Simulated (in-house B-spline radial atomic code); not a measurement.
# Po⁷¹⁺: excited configurations

Aim: the energies of several excited configurations of Po⁷¹⁺ above a reference configuration, each from its own self-consistent run.

Method: Dirac-Hartree-Fock, average of configuration, Fermi nucleus, basis-set limit. Code: in-house B-spline radial atomic code version 1.

**1. The atom as given**

| Property | Result |
| --- | --- |
| element | polonium (Z = 84) |
| charge | +71 |
| electrons | 13 |
| configuration | [Ne] 3s2 3p1 |
| Hamiltonian | Dirac-Coulomb |
| nucleus | Fermi, rms radius 5.563 fm |

The outer shells:

[Ne] 3s2 3p1
```
[Ne] core
3s [↑↓]
3p [↑ ][  ][  ]
```

The boxes draw the filling by Hund's rule, which heavy ions in jj coupling don't follow; these runs average over all states of the configuration.

Settings of the run:

```ini
Z = 84
electrons = 13.0
configuration = [Ne] 3s2 3p1
hamiltonian = dirac
method = hf
spin_polarised = False
nucleus = fermi
rms_radius = 5.5628
mass_number = 209
atomic_mass = 208.982430361
speed_of_light = 137.035999084
```

From the earlier run of the reference: total energy -15756.186717 hartree. Levels, eight at most:

```csv
orbital,occupation,energy (eV),<r> (bohr)
1s1/2,2,-100269.9,0.01553
2s1/2,2,-23254.2,0.06376
2p1/2,2,-22634.6,0.05224
2p3/2,4,-20105.7,0.06102
3s1/2,2,-9427.17,0.1554
3p1/2,0.333333,-9237.05,0.1452
3p3/2,0.666667,-8556.76,0.1581
```

**2. Run with [Ne] 3s1 3p1 6d1**

Changes to the settings of step 1:

```diff
@@ -2,3 +2,3 @@
 electrons = 13.0
-configuration = [Ne] 3s2 3p1
+configuration = [Ne] 3s1 3p1 6d1
 hamiltonian = dirac
```

Results of the run (chosen fields of its result record, rounded):

```text
{
  "status": "converged",
  "iterations": 7,
  "energy [hartree]": {"total": -15483.6975735, "kinetic": 18935.2381973, "nuclear": -35399.1520664, "coulomb": 1144.98863929, "exact_exchange": -164.772343669},
  "breit [hartree]": {"gaunt": 22.666, "retardation": -1.992539, "frequency_dependence": -0.5261314},
  "qed [hartree]": {"self_energy": 22.38756, "uehling": -4.961546, "wichmann_kroll": 0.2358153},
  "total_with_corrections [hartree]": -15445.8587505,
  "orbitals [hartree, bohr; first row names the columns]": [
    ["name", "occ", "eps", "<r>"],
    ["1s1/2", 2.0, -3691.3095, 0.015526],
    ["2s1/2", 2.0, -859.59836, 0.063766],
    ["2p1/2", 2.0, -837.28786, 0.0522],
    ["2p3/2", 4.0, -744.16427, 0.06096],
    ["3s1/2", 1.0, -350.36848, 0.15487],
    ["3p1/2", 0.33333, -342.94152, 0.14467],
    ["3p3/2", 0.66667, -317.7179, 0.15753],
    ["6d3/2", 0.4, -74.354973, 0.68331],
    ["6d5/2", 0.6, -73.660732, 0.69033]
  ],
  "sum_r [bohr^k]": {"-1": 421.4881, "1": 1.502454, "2": 0.6241746},
  "energy_minus_base [hartree]": 272.489144,
  "energy_minus_base_with_corrections [hartree]": 271.829782
}
```

It took 0.39 s on 1 thread, shared host.

energy_minus_base is the energy less that of the reference run.

**3. [Ne] 3s2 4f1**

Changes to the settings of step 2:

```diff
@@ -2,3 +2,3 @@
 electrons = 13.0
-configuration = [Ne] 3s1 3p1 6d1
+configuration = [Ne] 3s2 4f1
 hamiltonian = dirac
```

Results of the run:

```text
{
  "status": "converged",
  "iterations": 7,
  "energy [hartree]": {"total": -15597.4638269, "kinetic": 19097.0094064, "nuclear": -35703.5079394, "coulomb": 1179.47113366, "exact_exchange": -170.436427472},
  "breit [hartree]": {"gaunt": 22.54816, "retardation": -1.95116, "frequency_dependence": -0.499762},
  "qed [hartree]": {"self_energy": 22.72563, "uehling": -5.041918, "wichmann_kroll": 0.2394155},
  "total_with_corrections [hartree]": -15559.412953,
  "orbitals [hartree, bohr; first row names the columns]": [
    ["name", "occ", "eps", "<r>"],
    ["1s1/2", 2.0, -3689.0875, 0.015524],
    ["2s1/2", 2.0, -857.40973, 0.063705],
    ["2p1/2", 2.0, -834.85082, 0.052195],
    ["2p3/2", 4.0, -741.7115, 0.060955],
    ["3s1/2", 2.0, -347.4173, 0.15511],
    ["4f5/2", 0.42857, -164.62412, 0.24323],
    ["4f7/2", 0.57143, -163.62365, 0.24568]
  ],
  "sum_r [bohr^k]": {"-1": 425.1126, "1": 1.061514, "2": 0.157044},
  "energy_minus_base [hartree]": 158.72289,
  "energy_minus_base_with_corrections [hartree]": 158.275579
}
```

Run time: 0.31 s. Hardware: 1 thread, shared host.

**4. Configuration [Ne] 3s1 3p1 7s1**

Changes to the settings of step 3:

```diff
@@ -2,3 +2,3 @@
 electrons = 13.0
-configuration = [Ne] 3s2 4f1
+configuration = [Ne] 3s1 3p1 7s1
 hamiltonian = dirac
```

Results of the run:

```text
{
  "status": "converged",
  "iterations": 11,
  "energy [hartree]": {"total": -15467.1518017, "kinetic": 18923.4371714, "nuclear": -35364.2838284, "coulomb": 1138.42640799, "exact_exchange": -164.731552679},
  "breit [hartree]": {"gaunt": 22.66754, "retardation": -1.990183, "frequency_dependence": -0.525761},
  "qed [hartree]": {"self_energy": 22.41377, "uehling": -4.967383, "wichmann_kroll": 0.2360804},
  "total_with_corrections [hartree]": -15429.2880693,
  "orbitals [hartree, bohr; first row names the columns]": [
    ["name", "occ", "eps", "<r>"],
    ["1s1/2", 2.0, -3691.847, 0.015526],
    ["2s1/2", 2.0, -860.16389, 0.063763],
    ["2p1/2", 2.0, -837.84623, 0.052198],
    ["2p3/2", 4.0, -744.72054, 0.060958],
    ["3s1/2", 1.0, -350.34987, 0.15553],
    ["3p1/2", 0.33333, -343.42984, 0.14464],
    ["3p3/2", 0.66667, -318.19551, 0.1575],
    ["7s1/2", 1.0, -57.903759, 0.93911]
  ],
  "sum_r [bohr^k]": {"-1": 421.0731, "1": 1.754661, "2": 1.076598},
  "energy_minus_base [hartree]": 289.034916,
  "energy_minus_base_with_corrections [hartree]": 288.400463
}
```

It took 0.38 s on 1 thread, shared host.

**5. [He] 2s2 2p5 3s2 3p1 5f1**

Changes to the settings of step 4:

```diff
@@ -2,3 +2,3 @@
 electrons = 13.0
-configuration = [Ne] 3s1 3p1 7s1
+configuration = [He] 2s2 2p5 3s2 3p1 5f1
 hamiltonian = dirac
```

Results of the run:

```text
{
  "status": "converged",
  "iterations": 7,
  "energy [hartree]": {"total": -15091.7296767, "kinetic": 18527.9454755, "nuclear": -34534.3025252, "coulomb": 1065.41130999, "exact_exchange": -150.783937073},
  "breit [hartree]": {"gaunt": 21.03382, "retardation": -1.789246, "frequency_dependence": -0.4366408},
  "qed [hartree]": {"self_energy": 22.65477, "uehling": -5.040598, "wichmann_kroll": 0.2392227},
  "total_with_corrections [hartree]": -15055.0381196,
  "orbitals [hartree, bohr; first row names the columns]": [
    ["name", "occ", "eps", "<r>"],
    ["1s1/2", 2.0, -3702.1629, 0.015518],
    ["2s1/2", 2.0, -864.72869, 0.063516],
    ["2p1/2", 1.6667, -844.2365, 0.051963],
    ["2p3/2", 3.3333, -750.39952, 0.060658],
    ["3s1/2", 2.0, -351.0947, 0.15428],
    ["3p1/2", 0.33333, -344.55672, 0.14394],
    ["3p3/2", 0.66667, -319.06107, 0.15674],
    ["5f5/2", 0.42857, -105.47875, 0.4272],
    ["5f7/2", 0.57143, -104.95176, 0.43006]
  ],
  "sum_r [bohr^k]": {"-1": 411.1935, "1": 1.336735, "2": 0.3214036},
  "energy_minus_base [hartree]": 664.45704,
  "energy_minus_base_with_corrections [hartree]": 662.650412
}
```

It took 0.36 s on 1 thread, shared host.

**6. [Ne] 3s2 5d1**

Changes to the settings of step 5:

```diff
@@ -2,3 +2,3 @@
 electrons = 13.0
-configuration = [He] 2s2 2p5 3s2 3p1 5f1
+configuration = [Ne] 3s2 5d1
 hamiltonian = dirac
```

Results of the run:

```text
{
  "status": "converged",
  "iterations": 7,
  "energy [hartree]": {"total": -15540.3203172, "kinetic": 19040.9761668, "nuclear": -35570.4724638, "coulomb": 1159.66777141, "exact_exchange": -170.491791568},
  "breit [hartree]": {"gaunt": 22.58237, "retardation": -1.959725, "frequency_dependence": -0.5001124},
  "qed [hartree]": {"self_energy": 22.72794, "uehling": -5.042045, "wichmann_kroll": 0.2394212},
  "total_with_corrections [hartree]": -15502.2421846,
  "orbitals [hartree, bohr; first row names the columns]": [
    ["name", "occ", "eps", "<r>"],
    ["1s1/2", 2.0, -3690.6752, 0.015525],
    ["2s1/2", 2.0, -859.10068, 0.06371],
    ["2p1/2", 2.0, -836.515, 0.052201],
    ["2p3/2", 4.0, -743.39575, 0.060961],
    ["3s1/2", 2.0, -349.03586, 0.15499],
    ["5d3/2", 0.4, -107.63065, 0.45881],
    ["5d5/2", 0.6, -106.42603, 0.46473]
  ],
  "sum_r [bohr^k]": {"-1": 423.5288, "1": 1.279062, "2": 0.3333851},
  "energy_minus_base [hartree]": 215.8664,
  "energy_minus_base_with_corrections [hartree]": 215.446348
}
```

Run time: 0.29 s. Hardware: 1 thread, shared host.

**7. All configurations in order**

| net move | configuration | energy above the reference (eV) | with Breit, QED, recoil (eV) | largest <r> (bohr) |
| --- | --- | --- | --- | --- |
| 3p → 4f | [Ne] 3s2 4f1 | 4319.07 | 4306.90 | 0.246 |
| 3p → 5d | [Ne] 3s2 5d1 | 5874.02 | 5862.59 | 0.465 |
| 3s → 6d | [Ne] 3s1 3p1 6d1 | 7414.81 | 7396.87 | 0.690 |
| 3s → 7s | [Ne] 3s1 3p1 7s1 | 7865.04 | 7847.78 | 0.939 |
| 2p → 5f | [He] 2s2 2p5 3s2 3p1 5f1 | 18080.8 | 18031.6 | 0.430 |

Quantum defects of the promoted electron, δ = n − ζ/√(−2ε) with ζ = 72 and ε its orbital energy in hartree:

| promotion | δ |
| --- | --- |
| 3p → 4f | 0.025 |
| 3p → 5d | 0.076 |
| 3s → 6d | 0.079 |
| 3s → 7s | 0.309 |
| 2p → 5f | 0.036 |

The lowest of them is 3p → 4f at 4319.07 eV and the highest 2p → 5f at 18080.8 eV. 1 of them lies more than 2 % above the ionisation threshold that Koopmans' theorem gives (8556.76 eV), where such states can decay by emitting an electron. Of those tabulated, the defect is largest for 7s (0.31) and least for 4f (0.03). Two partly filled shells share a symmetry and can mix in the average, which may lower the energy, for: 3s → 7s; 2p → 5f. These are averages over configurations, without correlation, not spectroscopic levels.
